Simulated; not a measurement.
# BeMo3: one candidate structure, part 3 of 4

Where does BeMo3 go from the start given, Li3N type (P6/mmm, No. 191)?

DFT PBE, scalar-relativistic, plane waves, PAW. Earlier steps stand in the parts before.

## (6) Random kick, then relaxation (candidate A)

Atoms are moved at random (σ = 0.1 Å a coordinate) and the cell is strained at random by about 1.5 %.

Contents of input.yaml:

```yaml
crystal:
  lattice:
    - [-2.0934016296, 3.6482694058, 0.0615319029]
    - [0.0619774064, 0.1084027027, 4.2672727432]
    - [6.0995684955, 3.5439789356, 0.1828084104]
  atoms:
    - { symbol: Be, position: [1.0110580141, -0.0242048763, 0.0004118138] }
    - { symbol: Be, position: [0.4855754426, 1.006356491, 0.4911408275] }
    - { symbol: Mo, position: [-0.0041022829, 0.5382472812, -0.0035399223] }
    - { symbol: Mo, position: [0.4838089834, 0.4866512861, 0.4945185051] }
    - { symbol: Mo, position: [0.501265416, 0.9851748432, 0.1556285755] }
    - { symbol: Mo, position: [1.0011927424, 1.0235769357, 0.6519280586] }
    - { symbol: Mo, position: [0.9981235012, 0.965093633, 0.3441035382] }
    - { symbol: Mo, position: [0.5230781832, 1.019104406, 0.8658086038] }
basis:
  ecutwfc: 420
kpoints:
  mp_grid: { grid: [6, 6, 4] }
hamiltonian:
  xc: pbe
scf:
  occupations: { method: gaussian, width: 0.1 }
output:
  forces: true
  stress: true
  eigenvalues: true
relax:
  adjacent_minimum: "off"
  f_tol: 0.015
  max_steps: 120
  cell: { stress_tol: 0.15 }
```

Started as:

```console
> dft run input.yaml --threads 1 --pin off --max-ram 2560MiB --backend cpu --events-out ev --progress --plain --runs-dir out
```

Output:

```text
Warning: RAYON_NUM_THREADS=1 ignored (pool sized by the plan → 1); use --threads N
Engine: dft, x86_64-unknown-linux-gnu
Pseudopotentials: kind: paw
Pseudopotential: Be, paw, valence charge 2, recommended cutoff 420 eV (normal), Be.paw
Pseudopotential: Mo, paw, valence charge 14, recommended cutoff 420 eV (normal), Mo.paw
Functional definition: PBE
  parameter kappa = 0.804
  parameter beta = 0.06672455060314922
  exchange = pbe_x(kappa = kappa, mu = beta*pi^2/3)
  correlation = pbe_c(beta = beta)
Crystal: 8 atoms, lattice volume = 126.508 Å³
Basis set: ecut = 420 eV, 2445 PW (Γ), exchange–correlation on 60×60×96 points (8 copies of the dense FFT grid, shifted against one another)
Bands: 53, of which v1, the nominal top of the filled ones, is band 44 counted from 1 (43 counted from 0)
Symmetry: 1 space group operations
Space group: P1 (ITA 1), of the structure as read, at distance tolerance 5.0e-5 Å
k-points: 76 of 144 (time reversal used)
Non-local potential: Be, projectors of the file, l = 0: 2, l = 1: 2, l = 2: 1
Non-local potential: Mo, projectors of the file, l = 0: 3, l = 1: 2, l = 2: 2, l = 3: 1
PAW form: soft (Blöchl's): semilocal exchange-correlation on the pseudo side does not see the compensation charge
PAW one-centre angular grid: Be, 110 points (default); XC on 64 Gauss nodes
PAW one-centre angular grid: Mo, 590 points (default); XC on 64 Gauss nodes
Initial density: superposition of atomic densities (neutral atoms: chi_scale 0, normalization atom), corrected by the library's trained network
Initial wavefunctions: pseudopotential atomic-orbital guess
Functional: x = pbe(κ = 0.804, μ = 0.2195149727645171), c = pbe(β = 0.06672455060314922)
SCF iter   1: F=—  HF=-29910.248060 eV  |F-HF|=—  |Δ(HF+E_count)|=         —  Δρ=1.73e-2  dr2=7.88e-1  ethr=1.77e-3  ⟨swp⟩=5.6  Hψ=13909  notcnv=0
preconditioner: auto → Kerker (q_TF=auto, 2.568 Å⁻¹)  [metal: Δε(μ)=0.004 eV  Ē_g=3.847 eV  σ=0.100 eV  W_gap=0.02  n_scr=36 (ndim 8)  ℏωp=20.9 eV  f_vac=0.000  D(μ)=9.63/eV (n_scr^D=112)]
SCF iter   2: F=—  HF=-29910.206925 eV  |F-HF|=—  |Δ(HF+E_count)|=   4.11e-2  Δρ=7.61e-3  dr2=1.28e-1  ethr=8.95e-4  ⟨swp⟩=1.0  Hψ=4638  notcnv=0
SCF iter   3: F=—  HF=-29910.198006 eV  |F-HF|=—  |Δ(HF+E_count)|=   8.92e-3  Δρ=1.74e-3  dr2=6.00e-3  ethr=1.46e-4  ⟨swp⟩=1.1  Hψ=3903  notcnv=0
SCF iter   4: F=—  HF=-29910.197761 eV  |F-HF|=—  |Δ(HF+E_count)|=   2.45e-4  Δρ=4.05e-4  dr2=2.63e-4  ethr=6.82e-6  ⟨swp⟩=2.0  Hψ=4486  notcnv=0
SCF iter   5: F=—  HF=-29910.197743 eV  |F-HF|=—  |Δ(HF+E_count)|=   1.84e-5  Δρ=1.13e-4  dr2=2.54e-5  ethr=2.99e-7  ⟨swp⟩=2.0  Hψ=4985  notcnv=0
SCF iter   6: F=—  HF=-29910.197720 eV  |F-HF|=—  |Δ(HF+E_count)|=   2.29e-5  Δρ=3.03e-5  dr2=1.78e-6  ethr=2.89e-8  ⟨swp⟩=2.0  Hψ=5031  notcnv=0
SCF iter   7: F=—  HF=-29910.197720 eV  |F-HF|=—  |Δ(HF+E_count)|=   9.16e-8  Δρ=8.93e-6  dr2=1.25e-7  ethr=2.02e-9  ⟨swp⟩=2.0  Hψ=5144  notcnv=0
SCF iter   8: F=-29910.197720 eV  HF=-29910.197720 eV  |F-HF|=2.20e-9  |Δ(HF+E_count)|=   2.58e-9  Δρ=1.98e-6  dr2=5.66e-9  ethr=1.14e-10  ⟨swp⟩=9.8  Hψ=14559  notcnv=0
SCF 1 converged in 8 iterations: F = -29910.197720 eV  dr2 = 5.66e-9
relax step   1: F+E_penalty+E_count = -29910.19771979 eV  Δ(F+E_penalty+E_count) = +0.000e0 eV  max|allowed force component| = 5.937e0 eV/Å  Δτ_max = 0.0000 Å  P = +15.319 GPa  Ω = 126.508 Å³  (8 SCF iters, dr2 threshold 1.00e-7 eV, accepted)
[... from here on, the SCF cycles and remarks between the steps are left out ...]
relax step   2: F+E_penalty+E_count = -29912.15988404 eV  Δ(F+E_penalty+E_count) = -1.962e0 eV  max|allowed force component| = 1.931e0 eV/Å  Δτ_max = 0.1974 Å  P = +0.542 GPa  Ω = 132.498 Å³  energy of the carried Pulay correction = -1.398e-3 eV  (8 SCF iters, dr2 threshold 8.00e-7 eV, accepted)
relax step   3: F+E_penalty+E_count = -29912.75185935 eV  Δ(F+E_penalty+E_count) = -5.920e-1 eV  max|allowed force component| = 1.239e0 eV/Å  Δτ_max = 0.1986 Å  P = +0.845 GPa  Ω = 130.703 Å³  energy of the carried Pulay correction = -9.856e-4 eV  (7 SCF iters, dr2 threshold 8.00e-7 eV, accepted)
relax step   4: F+E_penalty+E_count = -29913.25128233 eV  Δ(F+E_penalty+E_count) = -4.994e-1 eV  max|allowed force component| = 1.352e0 eV/Å  Δτ_max = 0.1952 Å  P = +0.730 GPa  Ω = 129.145 Å³  energy of the carried Pulay correction = -6.234e-4 eV  (6 SCF iters, dr2 threshold 8.00e-7 eV, accepted)
relax step   5: F+E_penalty+E_count = -29913.90352843 eV  Δ(F+E_penalty+E_count) = -6.522e-1 eV  max|allowed force component| = 1.518e0 eV/Å  Δτ_max = 0.1950 Å  P = +0.724 GPa  Ω = 127.373 Å³  energy of the carried Pulay correction = -2.059e-4 eV  (7 SCF iters, dr2 threshold 8.00e-7 eV, accepted)
relax step   6: F+E_penalty+E_count = -29914.56531129 eV  Δ(F+E_penalty+E_count) = -6.618e-1 eV  max|allowed force component| = 1.336e0 eV/Å  Δτ_max = 0.1919 Å  P = +1.469 GPa  Ω = 125.529 Å³  energy of the carried Pulay correction = +2.348e-4 eV  (7 SCF iters, dr2 threshold 8.00e-7 eV, accepted)
relax step   7: F+E_penalty+E_count = -29915.27285852 eV  Δ(F+E_penalty+E_count) = -7.075e-1 eV  max|allowed force component| = 9.697e-1 eV/Å  Δτ_max = 0.1951 Å  P = +2.858 GPa  Ω = 123.652 Å³  energy of the carried Pulay correction = +6.899e-4 eV  (7 SCF iters, dr2 threshold 8.00e-7 eV, accepted)
relax step   8: F+E_penalty+E_count = -29915.94206709 eV  Δ(F+E_penalty+E_count) = -6.692e-1 eV  max|allowed force component| = 1.275e0 eV/Å  Δτ_max = 0.1903 Å  P = +4.179 GPa  Ω = 122.102 Å³  energy of the carried Pulay correction = +1.071e-3 eV  (6 SCF iters, dr2 threshold 8.00e-7 eV, accepted)
relax step   9: F+E_penalty+E_count = -29916.71088659 eV  Δ(F+E_penalty+E_count) = -7.688e-1 eV  max|allowed force component| = 1.294e0 eV/Å  Δτ_max = 0.1949 Å  P = +2.939 GPa  Ω = 120.589 Å³  energy of the carried Pulay correction = +1.447e-3 eV  (6 SCF iters, dr2 threshold 8.00e-7 eV, accepted)
relax step  10: F+E_penalty+E_count = -29917.53767937 eV  Δ(F+E_penalty+E_count) = -8.268e-1 eV  max|allowed force component| = 8.529e-1 eV/Å  Δτ_max = 0.2000 Å  P = +0.845 GPa  Ω = 119.516 Å³  energy of the carried Pulay correction = +1.717e-3 eV  (6 SCF iters, dr2 threshold 8.00e-7 eV, accepted)
relax step  11: F+E_penalty+E_count = -29918.17868523 eV  Δ(F+E_penalty+E_count) = -6.410e-1 eV  max|allowed force component| = 6.542e-1 eV/Å  Δτ_max = 0.1936 Å  P = +1.455 GPa  Ω = 116.971 Å³  energy of the carried Pulay correction = +2.367e-3 eV  (6 SCF iters, dr2 threshold 8.00e-7 eV, accepted)
relax step  12: F+E_penalty+E_count = -29918.81322810 eV  Δ(F+E_penalty+E_count) = -6.345e-1 eV  max|allowed force component| = 8.311e-1 eV/Å  Δτ_max = 0.1760 Å  P = +3.475 GPa  Ω = 114.836 Å³  energy of the carried Pulay correction = +2.923e-3 eV  (6 SCF iters, dr2 threshold 8.00e-7 eV, accepted)
relax step  13: F+E_penalty+E_count = -29919.37357975 eV  Δ(F+E_penalty+E_count) = -5.604e-1 eV  max|allowed force component| = 6.508e-1 eV/Å  Δτ_max = 0.2000 Å  P = +0.092 GPa  Ω = 115.870 Å³  energy of the carried Pulay correction = +2.652e-3 eV  (6 SCF iters, dr2 threshold 8.00e-7 eV, accepted)
relax step  14: F+E_penalty+E_count = -29919.74630880 eV  Δ(F+E_penalty+E_count) = -3.727e-1 eV  max|allowed force component| = 1.005e0 eV/Å  Δτ_max = 0.1980 Å  P = +0.377 GPa  Ω = 115.926 Å³  energy of the carried Pulay correction = +2.638e-3 eV  (6 SCF iters, dr2 threshold 8.00e-7 eV, accepted)
relax step  15: F+E_penalty+E_count = -29920.04006344 eV  Δ(F+E_penalty+E_count) = -2.938e-1 eV  max|allowed force component| = 5.211e-1 eV/Å  Δτ_max = 0.1981 Å  P = -0.505 GPa  Ω = 116.506 Å³  energy of the carried Pulay correction = +2.487e-3 eV  (6 SCF iters, dr2 threshold 8.00e-7 eV, accepted)
relax step  16: F+E_penalty+E_count = -29920.31577839 eV  Δ(F+E_penalty+E_count) = -2.757e-1 eV  max|allowed force component| = 3.360e-1 eV/Å  Δτ_max = 0.1004 Å  P = -0.292 GPa  Ω = 115.900 Å³  energy of the carried Pulay correction = +2.644e-3 eV  (6 SCF iters, dr2 threshold 8.00e-7 eV, accepted)
relax step  17: F+E_penalty+E_count = -29920.35124551 eV  Δ(F+E_penalty+E_count) = -3.547e-2 eV  max|allowed force component| = 7.947e-2 eV/Å  Δτ_max = 0.0986 Å  P = -0.077 GPa  Ω = 115.889 Å³  energy of the carried Pulay correction = +2.647e-3 eV  (6 SCF iters, dr2 threshold 8.00e-7 eV, accepted)
relax step  18: F+E_penalty+E_count = -29920.35786519 eV  Δ(F+E_penalty+E_count) = -6.620e-3 eV  max|allowed force component| = 8.368e-3 eV/Å  Δτ_max = 0.0134 Å  P = -0.039 GPa  Ω = 115.884 Å³  energy of the carried Pulay correction = +2.649e-3 eV  (6 SCF iters, dr2 threshold 8.00e-7 eV, accepted)
relax step  19: F+E_penalty+E_count = -29920.35832380 eV  Δ(F+E_penalty+E_count) = -4.586e-4 eV  max|allowed force component| = 4.896e-3 eV/Å  Δτ_max = 0.0034 Å  P = +0.033 GPa  Ω = 115.840 Å³  energy of the carried Pulay correction = +2.660e-3 eV  (6 SCF iters, dr2 threshold 3.02e-7 eV, accepted)
relax step  20: F+E_penalty+E_count = -29920.35672952 eV  Δ(F+E_penalty+E_count) = +1.594e-3 eV  max|allowed force component| = 4.900e-3 eV/Å  Δτ_max = 0.0000 Å  P = +0.029 GPa  Ω = 115.840 Å³  stress off target by 6.75e-2 GPa  SCF on the basis re-selected at this cell (its energy is not comparable with the rows above)  (6 SCF iters)
basis re-selected at this cell: Δ(F+E_penalty+E_count) = +1.594e-3 eV, ΔP = -0.003 GPa vs the last step (what re-selecting the basis moved, of the pressure what is left beyond the Pulay correction that the steps carried, after the strain that the cell walked since its last selection, with what the two solves' SCF thresholds leave and, on support functions, any second-order correction that the steps lacked; it is no measure of the basis error at this ecutwfc). The dense FFT grid was sized anew with the basis: this SCF ran on 30×30×45 points, the steps before it on 30×30×48, so part of this shift can come from that change (see relax.cell in the input reference). This SCF's stress stands 6.75e-2 GPa from its target on what of the cell is left free (relax.cell.stress_tol is 1.50e-1 GPa) and its largest allowed force component is 4.90e-3 eV/Å (relax.f_tol is 1.50e-2 eV/Å): within both
SCF converged after 6 iterations
Free energy (F): -29920.356730 eV
Harris-Foulkes:  -29920.356730 eV  (|F-HF|=3.64e-12)
Internal energy: -29920.335825 eV  (E = F + TS)
E sigma→0 (E₀):  -29920.346277 eV
Entropy (-TS):   -0.020904 eV (-2.613 meV/atom)
Fermi energy:    17.744099 eV
--- Per-component energies (eV) ---
  E_band       = -526.099079
  E_kinetic    = 2685.435984
  E_local      = -6274.119290  (includes V_loc(G=0)·N_el)
  E_nonlocal   = 867.546583
  E_hartree    = 2238.254974
  E_xc         = -1138.845647
  E_vxc        = -1413.586706  (∫ρ·V_xc dr)
  E_paw        = -19327.543899  (= ΣΔE_a)
  E_vpaw       = -867.885878  (= ΣTr[D̂ρ^β])
  E_aug_tail   = 0.000268  (compensation charges beyond the density's cutoff)
  E_ewald      = -8971.064799
  E_smearing   = -0.020904  (= −TS)
  E_closure    = -0.000000  (closes the sum)
  Σ components = -29920.356730   (vs F -29920.356730, Δ=0.00e0)
--- Forces (eV/Å), atoms counted from 1 ---
  atom   1  Be    -0.00115248    -0.00000191     0.00015724
  atom   2  Be     0.00120135    -0.00011431    -0.00038855
  atom   3  Mo     0.00489987     0.00257531     0.00055439
  atom   4  Mo    -0.00451606    -0.00248735    -0.00000302
  atom   5  Mo    -0.00393731    -0.00479987    -0.00058116
  atom   6  Mo    -0.00114116    -0.00049811     0.00185975
  atom   7  Mo     0.00392189     0.00479440     0.00033373
  atom   8  Mo     0.00072392     0.00053185    -0.00193240
  max |Σ_I F_I| component: 2.36e-8 eV/Å
--- Stress (GPa, compression-positive) ---
        0.013500      -0.024575       0.009354
       -0.024575       0.056328       0.003066
        0.009354       0.003066       0.018265
  P = ⅓ Tr σ = 0.0294 GPa (0.294 kbar)
--- Band table (eV; the first three rows and the last of 76) ---
  k-point 0: bands = ["-43.1740", "-42.9814", "-42.9097", "-42.8818", "-42.8314", "-42.6915", "-17.9037", "-17.7543", "-17.4142", "-17.3824", "-17.2910", "-17.2315", "-17.2054", "-17.1866", "-17.0616", "-17.0454", "-16.9574", "-16.9204", "-16.9131", "-16.5459", "-16.4925", "-16.4826", "-16.4774", "-16.3830", "10.2865", "12.5762", "12.9120", "13.1501", "13.2583", "14.1424", "14.5762", "14.6093", "15.1989", "15.3463", "15.6172", "15.6684", "15.6897", "15.9320", "15.9524", "15.9810", "16.9895", "17.0728", "17.1161", "18.1164", "18.1975", "18.7761", "18.8239", "19.8323", "19.8475", "20.2675", "20.3724", "20.4861", "20.8083"]
[... 3 lines left out ...]
--- Relaxed structure (19 steps of the walk, 19 accepted, 1 SCFs on fresh bases) ---
  F+E_penalty+E_count = -29920.35672952 eV   max|allowed force component| = 4.900e-3 eV/Å   (the final SCF, on the basis selected at the relaxed cell)
  cell:  # Å, volume = 115.8397 Å³
    - [-2.1824884671881777, 3.7777387305898036, -0.0009334360770363107]
    - [-0.009211799012880523, -0.00410054528692394, 4.32206341402422]
    - [5.319403056579962, 3.0728675971185018, 0.013263586134451333]
  atoms:
    - { symbol: Be, position: [0.9999417853083221, -7.121813979251023e-5, 0.13863517886695884] }
    - { symbol: Be, position: [0.5000677949830589, 1.0000793770228518, 0.36136397822440147] }
    - { symbol: Mo, position: [1.5754778036840817e-5, 0.49999494972176617, -0.11532605835685164] }
    - { symbol: Mo, position: [0.499982992975764, 0.4999933397858992, 0.6153216107392633] }
    - { symbol: Mo, position: [0.5000365870940803, 1.5000778369576089, 0.11948393468619804] }
    - { symbol: Mo, position: [0.9999967306913264, 0.9999480681146987, 0.6210371392286048] }
    - { symbol: Mo, position: [0.9999604317473723, 0.49992830914051745, 0.38051561785175403] }
    - { symbol: Mo, position: [0.49999792242203683, 1.0000493372964503, 0.8789685989596703] }
```

Wall time 7.4 min (1 thread of Intel Xeon 6975P-C (Granite Rapids), shared host); peak memory 0.66 GiB.

The steps of the relaxation:

```csv
step,E - E(step 1) (eV/cell),largest force component (eV/Å),pressure (GPa),volume (Å³)
1,0.0000,5.9367,15.32,126.51
2,-1.9622,1.9313,0.54,132.50
3,-2.5541,1.2391,0.85,130.70
4,-3.0536,1.3517,0.73,129.15
5,-3.7058,1.5180,0.72,127.37
6,-4.3676,1.3358,1.47,125.53
7,-5.0751,0.9697,2.86,123.65
8,-5.7443,1.2755,4.18,122.10
9,-6.5132,1.2941,2.94,120.59
10,-7.3400,0.8529,0.84,119.52
11,-7.9810,0.6542,1.45,116.97
12,-8.6155,0.8311,3.48,114.84
13,-9.1759,0.6508,0.09,115.87
14,-9.5486,1.0050,0.38,115.93
15,-9.8423,0.5211,-0.50,116.51
16,-10.1181,0.3360,-0.29,115.90
17,-10.1535,0.0795,-0.08,115.89
18,-10.1601,0.0084,-0.04,115.88
19,-10.1606,0.0049,0.03,115.84
20,-10.1590,0.0049,0.03,115.84
```

Step 1 is the start. Step 20 repeats the geometry before it on a plane-wave basis chosen anew for that cell, so its energy need not be comparable with the rows above.

|  | before | after | change |
| --- | --- | --- | --- |
| a (Å) | 4.207 | 4.363 | +3.7 % |
| b (Å) | 4.269 | 4.322 | +1.2 % |
| c (Å) | 7.057 | 6.143 | -12.9 % |
| α (°) | 87.07 | 90.01 | +3.4 % |
| β (°) | 89.67 | 90.00 | +0.4 % |
| γ (°) | 88.31 | 90.00 | +1.9 % |
| volume (Å³/atom) | 15.81 | 14.48 | -8.4 % |
| shortest distance (Å) | 1.873 | 2.575 | +37.5 % |
| space group (0.01 Å) | P1 | Pmma | changed |

Change from the reference: -1005.6 meV/atom, -13.3 % in volume, space group Pmma at a tolerance of 0.1 Å. It fell into a lower structure: the start was a saddle or a shallow minimum. That structure is relaxed properly next.

## (7) Probe: one point at the start (the lower structure)

Contents of input.yaml:

```yaml
crystal:
  lattice:
    - [4.3628622139, 0.0, 0.0]
    - [0.0, 4.3220751759, 0.0]
    - [0.0, 0.0, 6.1431864753]
  atoms:
    - { symbol: Be, position: [0.75, 0.5, 0.8886356003] }
    - { symbol: Be, position: [0.25, 0.5, 0.1113643997] }
    - { symbol: Mo, position: [0.75, 0.0, 0.6346743631] }
    - { symbol: Mo, position: [0.25, 0.0, 0.3653256369] }
    - { symbol: Mo, position: [0.25, 0.0, 0.8694843561] }
    - { symbol: Mo, position: [0.75, 0.5, 0.3710375607] }
    - { symbol: Mo, position: [0.75, 0.0, 0.1305156439] }
    - { symbol: Mo, position: [0.25, 0.5, 0.6289624393] }
basis:
  ecutwfc: 420
kpoints:
  mp_grid: { grid: [4, 4, 4] }
hamiltonian:
  xc: pbe
scf:
  occupations: { method: gaussian, width: 0.1 }
  lower_state_search: "off"
output:
  forces: true
  stress: true
  eigenvalues: true
```

Started as:

```console
> dft run input.yaml --threads 1 --pin off --max-ram 2560MiB --backend cpu --events-out ev --progress --plain --runs-dir out
```

Output, cut to the lines that bear on the results:

```text
Warning: RAYON_NUM_THREADS=1 ignored (pool sized by the plan → 1); use --threads N
[...]
[... 4 set-up lines as earlier in the session ...]
[...]
Crystal: 8 atoms, lattice volume = 115.840 Å³
[...]
  atom   5  Mo    -0.00000000     0.00000000     0.03344034
  atom   6  Mo    -0.00000000     0.00000000     0.13667995
  atom   7  Mo     0.00000000     0.00000000    -0.03344034
  atom   8  Mo     0.00000000     0.00000000    -0.13667995
[...]
--- Stress (GPa, compression-positive) ---
        0.406132      -0.000000       0.000000
       -0.000000       0.039920      -0.000000
        0.000000      -0.000000      -0.379236
  P = ⅓ Tr σ = 0.0223 GPa (0.223 kbar)
--- Band table (eV; the first three rows and the last of 27) ---
[...]
```

Wall time 3.8 s (1 thread of Intel Xeon 6975P-C (Granite Rapids), shared host); peak memory 0.47 GiB.

The probe gives pressure 0.0 GPa, largest force 0.14 eV/Å, gap on this mesh none (metal). By this gap the next run takes a mesh of 10×10×6.

(Continued in part 4 of 4.)
